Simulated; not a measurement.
# SrYSi4N7: relaxation and properties, part 3 of 3

This session takes SrYSi4N7 and sets out to relax cell and atoms.

DFT PBE, scalar-relativistic, plane waves, PAW. Earlier steps stand in the parts before.

## Step 4: Relaxing cell and atoms

input.yaml reads:

```yaml
crystal:
  lattice:
    - [6.0530110584, 0.0, 0.0]
    - [-3.0265055292, 5.242061346, 0.0]
    - [0.0, 0.0, 9.8750421755]
  atoms:
    - { symbol: Sr, position: [0.3333333333, 0.6666666667, 0.3675664472] }
    - { symbol: Sr, position: [0.6666666667, 0.3333333333, 0.8675664472] }
    - { symbol: "Y", position: [0.3333333333, 0.6666666667, 0.7366488666] }
    - { symbol: "Y", position: [0.6666666667, 0.3333333333, 0.2366488666] }
    - { symbol: Si, position: [0.1739011484, 0.3478022969, 0.0460584199] }
    - { symbol: Si, position: [0.8260988516, 0.1739011484, 0.5460584199] }
    - { symbol: Si, position: [0.6521977031, 0.8260988516, 0.0460584199] }
    - { symbol: Si, position: [0.8260988516, 0.6521977031, 0.5460584199] }
    - { symbol: Si, position: [0.1739011484, 0.8260988516, 0.0460584199] }
    - { symbol: Si, position: [0.3478022969, 0.1739011484, 0.5460584199] }
    - { symbol: Si, position: [0.0, 0.0, 0.3135552357] }
    - { symbol: Si, position: [0.0, 0.0, 0.8135552357] }
    - { symbol: "N", position: [0.0225522936, 0.5112761468, 0.0982424309] }
    - { symbol: "N", position: [0.5112761468, 0.0225522936, 0.5982424309] }
    - { symbol: "N", position: [0.4887238532, 0.5112761468, 0.0982424309] }
    - { symbol: "N", position: [0.9774477064, 0.4887238532, 0.5982424309] }
    - { symbol: "N", position: [0.4887238532, 0.9774477064, 0.0982424309] }
    - { symbol: "N", position: [0.5112761468, 0.4887238532, 0.5982424309] }
    - { symbol: "N", position: [0.0, 0.0, 0.1225729855] }
    - { symbol: "N", position: [0.0, 0.0, 0.6225729855] }
    - { symbol: "N", position: [0.8467692016, 0.6935384032, 0.3731846375] }
    - { symbol: "N", position: [0.1532307984, 0.8467692016, 0.8731846375] }
    - { symbol: "N", position: [0.3064615968, 0.1532307984, 0.3731846375] }
    - { symbol: "N", position: [0.1532307984, 0.3064615968, 0.8731846375] }
    - { symbol: "N", position: [0.8467692016, 0.1532307984, 0.3731846375] }
    - { symbol: "N", position: [0.6935384032, 0.8467692016, 0.8731846375] }
basis:
  ecutwfc: 420
kpoints:
  mp_grid: { grid: [6, 6, 4] }
hamiltonian:
  xc: pbe
scf:
  occupations: { method: gaussian, width: 0.02 }
output:
  forces: true
  stress: true
  eigenvalues: true
  write_density: true
  write_potential: true
  elf: true
  volumetric_format: npy
relax:
  adjacent_minimum: "off"
  f_tol: 0.005
  max_steps: 80
  cell: { stress_tol: 0.05 }
```

Launch:

```console
$ dft run input.yaml --threads 8 --pin off --max-ram 22528MiB --backend cpu --events-out ev --progress --plain --runs-dir out
```

Log:

```text
Warning: RAYON_NUM_THREADS=8 ignored (pool sized by the plan → 8); use --threads N
Engine: dft, x86_64-unknown-linux-gnu
Pseudopotentials: kind: paw
Pseudopotential: Sr, paw, valence charge 10, recommended cutoff 420 eV (normal), Sr.paw
Pseudopotential: Y, paw, valence charge 11, recommended cutoff 420 eV (normal), Y.paw
Pseudopotential: Si, paw, valence charge 4, recommended cutoff 420 eV (normal), Si.paw
Pseudopotential: N, paw, valence charge 5, recommended cutoff 420 eV (normal), N.paw
Functional definition: PBE
  parameter kappa = 0.804
  parameter beta = 0.06672455060314922
  exchange = pbe_x(kappa = kappa, mu = beta*pi^2/3)
  correlation = pbe_c(beta = beta)
Crystal: 26 atoms, lattice volume = 313.338 Å³
Basis set: ecut = 420 eV, 6111 PW (Γ), exchange–correlation on 90×90×144 points (8 copies of the dense FFT grid, shifted against one another)
Bands: 98, of which v1, the nominal top of the filled ones, is band 72 counted from 1 (71 counted from 0)
Symmetry: 12 space group operations
Space group: P63mc (ITA 186), of the structure as read, at distance tolerance 6.8e-5 Å
k-points: 21 of 144 (time reversal used)
Non-local potential: Sr, projectors of the file, l = 0: 3, l = 1: 2, l = 2: 2
Non-local potential: Y, projectors of the file, l = 0: 3, l = 1: 2, l = 2: 2, l = 3: 1
Non-local potential: Si, projectors of the file, l = 0: 2, l = 1: 2, l = 2: 2
Non-local potential: N, projectors of the file, l = 0: 2, l = 1: 2, l = 2: 1
PAW form: soft (Blöchl's): semilocal exchange-correlation on the pseudo side does not see the compensation charge
PAW one-centre angular grid: Sr, 110 points (default); XC on 64 Gauss nodes
PAW one-centre angular grid: Y, 590 points (default); XC on 64 Gauss nodes
PAW one-centre angular grid: Si, 110 points (default); XC on 64 Gauss nodes
PAW one-centre angular grid: N, 110 points (default); XC on 64 Gauss nodes
Initial density: superposition of atomic densities (neutral atoms: chi_scale 0, normalization atom), corrected by the library's trained network
Initial wavefunctions: pseudopotential atomic-orbital guess
Functional: x = pbe(κ = 0.804, μ = 0.2195149727645171), c = pbe(β = 0.06672455060314922)
SCF iter   1: F=—  HF=-25280.568522 eV  |F-HF|=—  |Δ(HF+E_count)|=         —  Δρ=3.10e-3  dr2=4.74e-2  ethr=1.77e-3  ⟨swp⟩=8.2  Hψ=11158  notcnv=0  defer=152
preconditioner: auto → Resta (q_TF=auto, 2.397 Å⁻¹)  ε∞=4.0  [insulator: Δε(μ)=2.830 eV  Ē_g=14.166 eV  σ=0.020 eV  W_gap=1.00  n_scr=66 (ndim 8)  ℏωp=24.5 eV  f_vac=0.000  D(μ)=0.00/eV (n_scr^D=0)  ε∞_Penn≈4.0]
SCF iter   2: F=—  HF=-25280.558431 eV  |F-HF|=—  |Δ(HF+E_count)|=   1.01e-2  Δρ=1.50e-3  dr2=8.65e-3  ethr=3.29e-5  ⟨swp⟩=2.3  Hψ=3528  notcnv=0  defer=417
SCF iter   3: F=—  HF=-25280.556814 eV  |F-HF|=—  |Δ(HF+E_count)|=   1.62e-3  Δρ=5.76e-4  dr2=2.41e-3  ethr=6.00e-6  ⟨swp⟩=2.5  Hψ=2793  notcnv=0  defer=417
SCF iter   4: F=—  HF=-25280.556184 eV  |F-HF|=—  |Δ(HF+E_count)|=   6.30e-4  Δρ=2.03e-4  dr2=1.22e-4  ethr=1.67e-6  ⟨swp⟩=2.0  Hψ=2825  notcnv=0  defer=417
SCF iter   5: F=—  HF=-25280.556166 eV  |F-HF|=—  |Δ(HF+E_count)|=   1.81e-5  Δρ=8.06e-5  dr2=1.46e-5  ethr=8.46e-8  ⟨swp⟩=2.0  Hψ=2784  notcnv=0  defer=417
SCF iter   6: F=—  HF=-25280.556974 eV  |F-HF|=—  |Δ(HF+E_count)|=   8.08e-4  Δρ=1.51e-5  dr2=6.79e-7  ethr=1.01e-8  ⟨swp⟩=2.0  Hψ=3226  notcnv=0  defer=417
SCF iter   7: F=—  HF=-25280.556974 eV  |F-HF|=—  |Δ(HF+E_count)|=   1.67e-7  Δρ=7.28e-6  dr2=1.61e-7  ethr=6.94e-11  ⟨swp⟩=18.7  Hψ=18184  notcnv=0
SCF iter   8: F=-25280.556974 eV  HF=-25280.556974 eV  |F-HF|=9.12e-9  |Δ(HF+E_count)|=   1.41e-8  Δρ=2.38e-6  dr2=1.74e-8  ethr=6.94e-11  ⟨swp⟩=9.0  Hψ=12421  notcnv=0
SCF 1 converged in 8 iterations: F = -25280.556974 eV  dr2 = 1.74e-8
relax step   1: F+E_penalty+E_count = -25280.55697411 eV  Δ(F+E_penalty+E_count) = +0.000e0 eV  max|allowed force component| = 1.017e-2 eV/Å  Δτ_max = 0.0000 Å  P = +0.190 GPa  Ω = 313.338 Å³  (8 SCF iters, dr2 threshold 1.00e-7 eV, accepted)
[... 11 lines left out ...]
relax step   2: F+E_penalty+E_count = -25280.55637731 eV  Δ(F+E_penalty+E_count) = +5.968e-4 eV  max|allowed force component| = 1.041e-2 eV/Å  Δτ_max = 0.0009 Å  P = +0.024 GPa  Ω = 313.663 Å³  energy of the carried Pulay correction = -7.759e-4 eV  (5 SCF iters, dr2 threshold 1.41e-7 eV, accepted)
[... 9 lines left out ...]
relax step   3: F+E_penalty+E_count = -25280.55638211 eV  Δ(F+E_penalty+E_count) = -4.802e-6 eV  max|allowed force component| = 6.213e-3 eV/Å  Δτ_max = 0.0019 Å  P = +0.012 GPa  Ω = 313.674 Å³  energy of the carried Pulay correction = -8.029e-4 eV  (5 SCF iters, dr2 threshold 6.78e-9 eV, accepted)
[... 8 lines left out ...]
relax step   4: F+E_penalty+E_count = -25280.55641199 eV  Δ(F+E_penalty+E_count) = -2.988e-5 eV  max|allowed force component| = 1.755e-3 eV/Å  Δτ_max = 0.0009 Å  P = +0.009 GPa  Ω = 313.668 Å³  energy of the carried Pulay correction = -7.866e-4 eV  (5 SCF iters, dr2 threshold 2.41e-9 eV, accepted)
[... 9 lines left out ...]
relax step   5: F+E_penalty+E_count = -25280.55696671 eV  Δ(F+E_penalty+E_count) = -5.547e-4 eV  max|allowed force component| = 1.743e-3 eV/Å  Δτ_max = 0.0000 Å  P = +0.013 GPa  Ω = 313.668 Å³  stress off target by 1.41e-2 GPa  SCF on the basis re-selected at this cell (its energy is not comparable with the rows above)  (5 SCF iters)
basis re-selected at this cell: Δ(F+E_penalty+E_count) = -5.547e-4 eV, ΔP = +0.004 GPa vs the last step (what re-selecting the basis moved, of the pressure what is left beyond the Pulay correction that the steps carried, after the strain that the cell walked since its last selection, with what the two solves' SCF thresholds leave and, on support functions, any second-order correction that the steps lacked; it is no measure of the basis error at this ecutwfc). This SCF's stress stands 1.41e-2 GPa from its target on what of the cell is left free (relax.cell.stress_tol is 5.00e-2 GPa) and its largest allowed force component is 1.74e-3 eV/Å (relax.f_tol is 5.00e-3 eV/Å): within both
SCF converged after 5 iterations
Free energy (F): -25280.556967 eV
Harris-Foulkes:  -25280.556967 eV  (|F-HF|=3.64e-12)
Internal energy: -25280.556967 eV  (E = F + TS)
E sigma→0 (E₀):  -25280.556967 eV
Fermi energy:    10.840165 eV
--- Per-component energies (eV) ---
  E_band       = -98.078694
  E_kinetic    = 3329.545794
  E_local      = -5180.626070  (includes V_loc(G=0)·N_el)
  E_nonlocal   = 1331.612310
  E_hartree    = 1550.671594
  E_xc         = -2002.479529
  E_vxc        = -2201.120611  (∫ρ·V_xc dr)
  E_paw        = -16927.162807  (= ΣΔE_a)
  E_vpaw       = -478.834636  (= ΣTr[D̂ρ^β])
  E_aug_tail   = 0.001400  (compensation charges beyond the density's cutoff)
  E_ewald      = -7382.119659
  E_smearing   = -0.000000  (= −TS)
  E_closure    = 0.000000  (closes the sum)
  Σ components = -25280.556967   (vs F -25280.556967, Δ=0.00e0)
--- Forces (eV/Å), atoms counted from 1 ---
  atom   1  Sr    -0.00000000     0.00000000    -0.00064423
  atom   2  Sr     0.00000000    -0.00000000    -0.00064423
  atom   3  Y     -0.00000000     0.00000000     0.00050088
  atom   4  Y      0.00000000    -0.00000000     0.00050088
  atom   5  Si    -0.00000000     0.00064728     0.00048256
  atom   6  Si    -0.00056056     0.00032364     0.00048256
  atom   7  Si    -0.00056056    -0.00032364     0.00048256
  atom   8  Si    -0.00000000    -0.00064728     0.00048256
  atom   9  Si     0.00056056    -0.00032364     0.00048256
  atom  10  Si     0.00056056     0.00032364     0.00048256
  atom  11  Si    -0.00000000     0.00000000    -0.00073410
  atom  12  Si     0.00000000    -0.00000000    -0.00073410
  atom  13  N     -0.00089503    -0.00051675     0.00026525
  atom  14  N      0.00000000    -0.00103349     0.00026525
  atom  15  N      0.00089503    -0.00051675     0.00026525
  atom  16  N      0.00089503     0.00051675     0.00026525
  atom  17  N      0.00000000     0.00103349     0.00026525
  atom  18  N     -0.00089503     0.00051675     0.00026525
  atom  19  N      0.00000000    -0.00000000     0.00174211
  atom  20  N      0.00000000     0.00000000     0.00174211
  atom  21  N      0.00000000    -0.00108761    -0.00103911
  atom  22  N      0.00094190    -0.00054380    -0.00103911
  atom  23  N      0.00094190     0.00054380    -0.00103911
  atom  24  N      0.00000000     0.00108761    -0.00103911
  atom  25  N     -0.00094190     0.00054380    -0.00103911
  atom  26  N     -0.00094190    -0.00054380    -0.00103911
  max |Σ_I F_I| component: 1.85e-5 eV/Å
--- Stress (GPa, compression-positive) ---
        0.013011       0.000000       0.000000
        0.000000       0.013011       0.000000
        0.000000       0.000000       0.014116
  P = ⅓ Tr σ = 0.0134 GPa (0.134 kbar)
--- Band table (eV; the first three rows and the last of 21) ---
  k-point 0: bands = ["-30.9085", "-30.9084", "-24.6449", "-24.6448", "-11.2172", "-11.1858", "-11.1858", "-11.1801", "-11.1784", "-11.1784", "-7.7626", "-7.3867", "-6.7390", "-6.7390", "-6.7123", "-6.7123", "-6.7096", "-6.5361", "-6.1785", "-5.4995", "-5.1036", "-5.1036", "-5.0779", "-4.9865", "-4.8349", "-4.8349", "-4.1952", "-4.1952", "-4.0067", "-4.0067", "1.0639", "1.0639", "1.1900", "1.5318", "1.5318", "1.9097", "3.6628", "4.1466", "4.1466", "4.1516", "4.5900", "4.6875", "4.9035", "4.9035", "5.4002", "5.4674", "5.6316", "5.9137", "5.9137", "6.1955", "6.1955", "6.2484", "6.4364", "6.4364", "6.5704", "6.5704", "6.9949", "6.9949", "7.1014", "7.3269", "7.3269", "8.0292", "8.0292", "8.0315", "8.4962", "8.4962", "8.7209", "8.7209", "8.9503", "8.9503", "9.1430", "9.3347", "12.2278", "12.5872", "12.5872", "12.8348", "12.9451", "12.9451", "13.6438", "13.9641", "14.0649", "14.0649", "14.4182", "14.4182", "14.6611", "14.9289", "15.2449", "15.2610", "15.2610", "15.5162", "15.5162", "15.6505", "15.8760", "15.8760", "16.4803", "16.5271", "16.6043", "16.6043"]
[... 3 lines left out ...]
--- Relaxed structure (4 steps of the walk, 4 accepted, 1 SCFs on fresh bases) ---
  F+E_penalty+E_count = -25280.55696671 eV   max|allowed force component| = 1.743e-3 eV/Å   (the final SCF, on the basis selected at the relaxed cell)
  cell:  # Å, volume = 313.6675 Å³
    - [6.054557504581654, 0.0, 1.7878725016159096e-36]
    - [-3.027278752290827, 5.243400607641431, 7.342652799528891e-35]
    - [8.750347316800189e-36, 4.0834954145067553e-35, 9.880391084504438]
  atoms:
    - { symbol: Sr, position: [0.3333333333333333, 0.6666666666666667, 0.3676701400015417] }
    - { symbol: Sr, position: [0.6666666666666667, 0.3333333333333333, 0.8676701400015416] }
    - { symbol: Y, position: [0.3333333333333333, 0.6666666666666667, 0.7366162809128498] }
    - { symbol: Y, position: [0.6666666666666667, 0.3333333333333333, 0.2366162809128498] }
    - { symbol: Si, position: [0.17391517144079288, 0.3478303428815858, 0.04603628150012906] }
    - { symbol: Si, position: [0.826084828559207, 0.17391517144079288, 0.5460362815001292] }
    - { symbol: Si, position: [0.6521696571184141, 0.8260848285592068, 0.04603628150012906] }
    - { symbol: Si, position: [0.8260848285592068, 0.652169657118414, 0.5460362815001292] }
    - { symbol: Si, position: [0.17391517144079283, 0.8260848285592068, 0.04603628150012906] }
    - { symbol: Si, position: [0.3478303428815859, 0.17391517144079288, 0.5460362815001292] }
    - { symbol: Si, position: [-3.8442315849531896e-22, -5.966176395827391e-22, 0.31357785698167523] }
    - { symbol: Si, position: [-3.8442315849509364e-22, -5.966176395819492e-22, 0.8135778569816751] }
    - { symbol: N, position: [0.02254892387435084, 0.5112744619371753, 0.09818546848637935] }
    - { symbol: N, position: [0.5112744619371754, 0.02254892387435088, 0.5981854684863793] }
    - { symbol: N, position: [0.4887255380628245, 0.5112744619371753, 0.09818546848637935] }
    - { symbol: N, position: [0.9774510761256494, 0.4887255380628246, 0.5981854684863793] }
    - { symbol: N, position: [0.4887255380628246, 0.9774510761256492, 0.09818546848637935] }
    - { symbol: N, position: [0.5112744619371754, 0.4887255380628246, 0.5981854684863793] }
    - { symbol: N, position: [-3.844231584947218e-22, -5.966176395815449e-22, 0.12263458646682315] }
    - { symbol: N, position: [-3.8442315849559054e-22, -5.9661763958311275e-22, 0.622634586466823] }
    - { symbol: N, position: [0.8467800362363334, 0.6935600724726668, 0.373211961859195] }
    - { symbol: N, position: [0.1532199637636666, 0.8467800362363334, 0.8732119618591948] }
    - { symbol: N, position: [0.3064399275273332, 0.15321996376366656, 0.373211961859195] }
    - { symbol: N, position: [0.15321996376366656, 0.3064399275273331, 0.8732119618591948] }
    - { symbol: N, position: [0.8467800362363334, 0.15321996376366656, 0.373211961859195] }
    - { symbol: N, position: [0.6935600724726669, 0.8467800362363334, 0.8732119618591948] }
```

Wall time 33 s (8 threads of Intel Xeon Platinum 8488C (Sapphire Rapids), shared host); peak memory 1.8 GiB.

Relaxation path:

| step | energy from step 1 (eV/cell) | largest force component (eV/Å) | pressure (GPa) | volume (Å³) |
| --- | --- | --- | --- | --- |
| 1 | 0.0000 | 0.0102 | 0.19 | 313.34 |
| 2 | 0.0006 | 0.0104 | 0.02 | 313.66 |
| 3 | 0.0006 | 0.0062 | 0.01 | 313.67 |
| 4 | 0.0006 | 0.0018 | 0.01 | 313.67 |
| 5 | 0.0000 | 0.0017 | 0.01 | 313.67 |

Step 1 is the start. Step 5 repeats the geometry before it on a plane-wave basis chosen anew for that cell, so its energy need not be comparable with the rows above.

|  | before | after | change |
| --- | --- | --- | --- |
| a (Å) | 6.053 | 6.055 | 0.0 % |
| b (Å) | 6.053 | 6.055 | 0.0 % |
| c (Å) | 9.875 | 9.880 | +0.1 % |
| volume (Å³/atom) | 12.05 | 12.06 | +0.1 % |
| shortest distance (Å) | 1.711 | 1.711 | 0.0 % |
| space group (0.01 Å) | P6_3mc | P6_3mc | same |

Forces and stress were held to the start's 12 operations: a distortion of lower symmetry was not tested.

Density in a lattice plane of the grid's cell (edges 6.05 and 9.88 Å, at 0.333 of the third edge), which holds Sr and Y and Si.

Ten even steps from ' ' (0.05 e/Å³) to '@' (3.64 e/Å³):
```
  ..--::..      ..--::      
  --%%##::    ..++####--    
  --%%##::    ..**++**==    
  ..::..        ::++==..    
                            
                            
            ..          ....
..        ..::::      ..::::
..        ..::..        ..::
                            
                            
                            
                          ..
                ::**++..    
              ..##@@@@==    
              ..++@@@@--    
                ..::::      
....    ......            ..
..      ....                
                            
```
Columns run along the first of these edges and rows up along the second, over one cell in 14 and 20 even steps from the bottom left corner. Atoms in the plane (fractional): Sr at (0.67, 0.87), Y at (0.67, 0.24), Si at (0.17, 0.05).

ELF in the same plane.

Values, 12 rows by 8 columns:
```
0.55 0.75 0.80 0.24 0.45 0.79 0.85 0.08
0.69 0.74 0.83 0.33 0.57 0.62 0.83 0.13
0.09 0.30 0.23 0.07 0.05 0.34 0.21 0.05
0.39 0.03 0.07 0.57 0.53 0.06 0.14 0.65
0.71 0.08 0.21 0.83 0.76 0.12 0.29 0.86
0.30 0.06 0.13 0.34 0.35 0.10 0.17 0.38
0.55 0.08 0.24 0.59 0.35 0.03 0.08 0.50
0.69 0.11 0.29 0.75 0.25 0.45 0.26 0.55
0.09 0.04 0.05 0.08 0.40 0.67 0.84 0.07
0.39 0.20 0.24 0.44 0.16 0.81 0.67 0.21
0.71 0.17 0.38 0.70 0.55 0.05 0.11 0.68
0.30 0.35 0.30 0.28 0.12 0.08 0.05 0.21
```
Columns run along the first of these edges and rows up along the second, over one cell in 8 and 12 even steps from the bottom left corner. Atoms in the plane (fractional): Sr at (0.67, 0.87), Y at (0.67, 0.24), Si at (0.17, 0.05).

Both are smooth fields of the valence electrons: close to the nuclei they are not physical.

Outside the cores ELF peaks at 0.91 on the Si–N line, 0.9 Å from Si; 0.90 on the N–Si line, 0.7 Å from N; 0.87 beside N, off the lines to its neighbours, 0.6 Å from N.

## Step 5: What came out

The summary covers parts 1 to 3. Changes of volume or cell count from the first structure of part 1.

| quantity | value |
| --- | --- |
| relaxed cell | a = 6.055 Å, b = 6.055 Å, c = 9.880 Å, α = 90.00°, β = 90.00°, γ = 120.00° |
| space group (0.01 Å) | P6_3mc (No. 186) |
| volume | 12.06 Å³/atom |
| formation energy (elements from runs with the same settings, not shown) | -1.24 eV/atom |

Relaxation raised the volume by 4.3 %. PBE usually gives cells somewhat too large. Measured lattice constant a of SrYSi4N7: 6.016 Å (powder; quoted in “Lu-atom-ordered oxonitridoaluminosilicate Ba0.9Ce0.1LuAl0.2Si3.8N6.9O0.1”, 2020, pmc:7643228). This calculation gives 6.055 Å (+0.6 %). Measured lattice constant c of SrYSi4N7: 9.7894 Å (powder; quoted in “Lu-atom-ordered oxonitridoaluminosilicate Ba0.9Ce0.1LuAl0.2Si3.8N6.9O0.1”, 2020, pmc:7643228). This calculation gives 9.880 Å (+0.9 %). That is the cell relaxed with PBE, without thermal expansion or zero-point motion.
